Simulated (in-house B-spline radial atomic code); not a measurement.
# Db⁹³⁺: ionisation energy by several methods

Wanted: one ionisation energy, Db⁹³⁺ to configuration [Ne] 3s1, up the ladder of functionals.

Program: in-house B-spline radial atomic code version 1. Level of theory: scalar-relativistic (X2C), several functionals, spin-polarised, exact exchange averaged over the configuration; spherical all-electron atom at the radial basis limit. These are calculated values, not measurements, unless marked.

## Step 1: What is computed

```
element       : dubnium (Z = 105)
charge        : +93
electrons     : 12
configuration : [Ne] 3s2
nucleus       : Fermi, rms radius 5.960 fm
```

Outer shells as boxes (Hund's rule):

[Ne] 3s2
```
[Ne] core
3s [↑↓]
```

Where spins are not typed, each open shell is filled with up spins first.

## Step 2: M06-2X, a global hybrid

Input settings:

```ini
Z = 105
electrons = 12.0
configuration = [Ne] 3s2
hamiltonian = x2c
method = m062x
spin_polarised = True
nucleus = fermi
rms_radius = 5.959947587995139
mass_number = 268
atomic_mass = 268.125669
speed_of_light = 137.035999084
exact_exchange = averaged over the configuration
```

Launch:

```sh
python run_scf.py task.json out
```

task.json lists these runs, among others, and the program works through them in turn.

Main fields of the result record, rounded:

```text
{
  "status": "converged",
  "warnings": ["states collapsed into the nucleus by a negative tau potential were left out of the aufbau"],
  "scf [iteration, energy, orbital gradient]": [
    [1, -26107.1038275, 0.467],
    [2, -26107.1171579, 0.00422],
    [3, -26107.1171702, 0.00252],
    [4, -26107.1171802, 0.00219],
    [5, -26107.1171912, 0.00163],
    [6, -26107.1172007, 0.00111],
    [7, -26107.1172119, 0.00115],
    [8, -26107.1172157, 0.00121],
    [9, -26107.1171085, 0.00232],
    [10, -26107.1171672, 0.0017],
    [11, -26107.1170974, 0.0033],
    [12, -26107.1172295, 0.000773],
    [13, -26107.1172333, 0.00097],
    [14, -26107.1172128, 0.00244],
    [15, -26107.117216, 0.00144],
    [16, -26107.1172337, 0.000836],
    [17, -26107.1172283, 0.0015],
    [18, -26107.0915754, 0.0585],
    [19, -26107.1139578, 0.0182],
    [20, -26107.1172362, 0.000571],
    [21, -26107.1172352, 0.000883],
    [22, -26107.1172354, 0.000919],
    [23, -26107.1172352, 0.00103],
    [24, -26107.1172348, 0.00108],
    [25, -26107.1172157, 0.00223],
    [26, -26107.116299, 0.00569],
    [27, -26107.1172228, 0.00153],
    [28, -26107.1172204, 0.00258],
    [29, -26107.1172222, 0.00255],
    [30, -26107.1172288, 0.00144],
    [31, -26107.1172258, 0.00147],
    [32, -26107.117236, 0.00122],
    [33, -26107.1172388, 0.00104],
    [34, -26107.1172389, 0.000574],
    [35, -26107.1172394, 0.00058],
    [36, -26107.1172395, 0.000435],
    [37, -26107.1172396, 0.000343],
    [38, -26107.1172398, 0.000174],
    [39, -26107.1172398, 0.000137],
    [40, -26107.1172399, 1.4e-05],
    [41, -26107.1172399, 2.79e-06],
    [42, -26107.1172399, 3.46e-07]
  ],
  "energy [hartree]": {"total": -26107.1172399, "kinetic": 38432.0685493, "nuclear": -65862.3226602, "coulomb": 1586.33969971, "exact_exchange": -138.087863845, "xc": -125.114964902},
  "orbitals [hartree, bohr; up spins, the down spins are equal]": [
    ["name", "occ", "eps", "<r>", "<r^2>", "<1/r>", "r_max"],
    ["1s up", 1.0, -6309.8738, 0.010017, 0.00014975, 193.93, 0.0050683],
    ["2s up", 1.0, -1533.2471, 0.044627, 0.0024347, 48.244, 0.038276],
    ["2p up", 3.0, -1292.9605, 0.043384, 0.0023251, 30.246, 0.033303],
    ["3s up", 1.0, -619.7462, 0.11182, 0.01445, 17.788, 0.10674]
  ],
  "sum_r [bohr^k]": {"-1": 701.4044, "1": 0.5932231, "2": 0.04801886},
  "radius_at_0.001 [bohr]": 0.3498,
  "radius_enclosing_fraction [bohr]": {"0.5": 0.03972, "0.9": 0.1067, "0.99": 0.1784},
  "slater [hartree]": {
    "F0(2p up,2p up)": 21.058,
    "F2(2p up,2p up)": 9.7174,
    "F0(2p up,2p down)": 21.058,
    "F2(2p up,2p down)": 9.7174,
    "F0(2p up,3s up)": 10.578,
    "G1(2p up,3s up)": 1.1722,
    "F0(2p up,3s down)": 10.578,
    "F0(2p down,2p down)": 21.058,
    "F2(2p down,2p down)": 9.7174,
    "F0(2p down,3s up)": 10.578,
    "F0(2p down,3s down)": 10.578,
    "G1(2p down,3s down)": 1.1722,
    "F0(3s up,3s up)": 8.0683,
    "F0(3s up,3s down)": 8.0683,
    "F0(3s down,3s down)": 8.0683
  },
  "ionisation_energy [hartree]": 621.700624
}
```

Run time: 1.5 s. Hardware: 1 thread, shared host.

The run also solves the next ion with the same method; the record keeps the difference, ionisation_energy. radius_at_0.001 is where the density falls to 0.001 electrons per bohr³. Meta-GGA runs start from a PBE run whose iterations are not counted.

Radial density 4πr²n(r) and radial functions P(r) = rR(r):

| r (bohr) | 4πr²n | 2p down | 3s down |
| --- | --- | --- | --- |
| 0.000821 | 66.77 | 0.0842 | 1.2042 |
| 0.00114 | 87.82 | 0.1285 | 1.3690 |
| 0.00157 | 111.6 | 0.1952 | 1.5223 |
| 0.00217 | 137.0 | 0.2993 | 1.6494 |
| 0.00301 | 160.2 | 0.4618 | 1.7165 |
| 0.00416 | 174.7 | 0.7066 | 1.6744 |
| 0.00575 | 174.6 | 1.0700 | 1.4626 |
| 0.00796 | 157.3 | 1.5911 | 1.0135 |
| 0.0110 | 131.5 | 2.2844 | 0.2924 |
| 0.0152 | 119.1 | 3.1196 | -0.6535 |
| 0.0211 | 139.6 | 3.9697 | -1.6101 |
| 0.0292 | 174.9 | 4.5271 | -2.0912 |
| 0.0403 | 169.1 | 4.4452 | -1.5525 |
| 0.0558 | 104.9 | 3.5395 | 0.2030 |
| 0.0772 | 47.17 | 2.1025 | 2.3719 |
| 0.107 | 27.96 | 0.8261 | 3.3702 |
| 0.148 | 12.39 | 0.1855 | 2.4640 |
| 0.204 | 1.792 | 0.0197 | 0.9460 |
| 0.283 | 0.04908 | 0.0007 | 0.1567 |
| 0.391 | 0.0001613 | 0.0000 | 0.0090 |

Clear maxima of the radial density (full grid of the record): 0.0049, 0.034 bohr.

## Step 3: LC-ωPBE, a range-separated hybrid

Changes to the settings of step 2:

```diff
@@ -4,3 +4,3 @@
 hamiltonian = x2c
-method = m062x
+method = lc_wpbe
 spin_polarised = True
```

From the record:

```text
{
  "status": "converged",
  "iterations": 7,
  "energy [hartree]": {"total": -26107.7795084, "kinetic": 38445.6617241, "nuclear": -65875.8483445, "coulomb": 1586.28574552, "exact_exchange": -2.70717110546, "xc": -261.171462425},
  "orbitals [hartree, bohr; up spins, the down spins are equal]": [
    ["name", "occ", "eps", "<r>"],
    ["1s up", 1.0, -6288.8185, 0.01002],
    ["2s up", 1.0, -1526.9948, 0.044655],
    ["2p up", 3.0, -1288.211, 0.043409],
    ["3s up", 1.0, -618.87627, 0.11168]
  ],
  "sum_r [bohr^k]": {"-1": 701.5948, "1": 0.593166, "2": 0.0479922},
  "ionisation_energy [hartree]": 622.061448
}
```

It took 0.19 s on 1 thread, shared host.

## Step 4: TPSSh, a global hybrid

Changes to the settings of step 3:

```diff
@@ -4,3 +4,3 @@
 hamiltonian = x2c
-method = lc_wpbe
+method = tpssh
 spin_polarised = True
```

From the record:

```text
{
  "status": "converged",
  "iterations": 8,
  "energy [hartree]": {"total": -26105.6856685, "kinetic": 38429.3962239, "nuclear": -65859.5889518, "coulomb": 1586.25934175, "exact_exchange": -25.5708552157, "xc": -236.181427097},
  "orbitals [hartree, bohr; up spins, the down spins are equal]": [
    ["name", "occ", "eps", "<r>"],
    ["1s up", 1.0, -6294.3588, 0.010019],
    ["2s up", 1.0, -1528.7164, 0.044645],
    ["2p up", 3.0, -1289.2755, 0.043404],
    ["3s up", 1.0, -618.85437, 0.11172]
  ],
  "sum_r [bohr^k]": {"-1": 701.371, "1": 0.5931852, "2": 0.04799883},
  "ionisation_energy [hartree]": 621.759144
}
```

Wall time 0.3 s (1 thread, shared host).

## Step 5: The ladder

| method | rung | total energy (hartree) | ΔSCF (eV) | −ε highest (eV) | ΔSCF less tabulated (eV) |
| --- | --- | --- | --- | --- | --- |
| M06-2X | global hybrid | -26107.1172 | 16917.3 | 16864.2 (3s up) | +17.3 |
| TPSSh | global hybrid | -26105.6857 | 16918.9 | 16839.9 (3s up) | +18.9 |
| LC-ωPBE | range-separated hybrid | -26107.7795 | 16927.2 | 16840.5 (3s up) | +27.2 |

Tables give 16900 ± 400 eV (tabulated theoretical; NIST Atomic Spectra Database) for the ionisation energy. M06-2X misses by +17.3 eV, the least, and LC-ωPBE by +27.2 eV (0.16 %), the most. The table's own uncertainty is as large as these misses, so the order means little. Relativistic terms that these runs lack can be as large as the gaps between close methods, so the nearest may be so by luck. Spin-orbit coupling is left out.

What each method cost (CPU seconds, one thread, shared host; runs marked * also made radial tables):

| method | CPU time | miss (eV) |
| --- | --- | --- |
| LC-ωPBE | 0.19 s | +27.2 |
| TPSSh | 0.3 s | +18.9 |
| M06-2X* | 1.5 s | +17.3 |
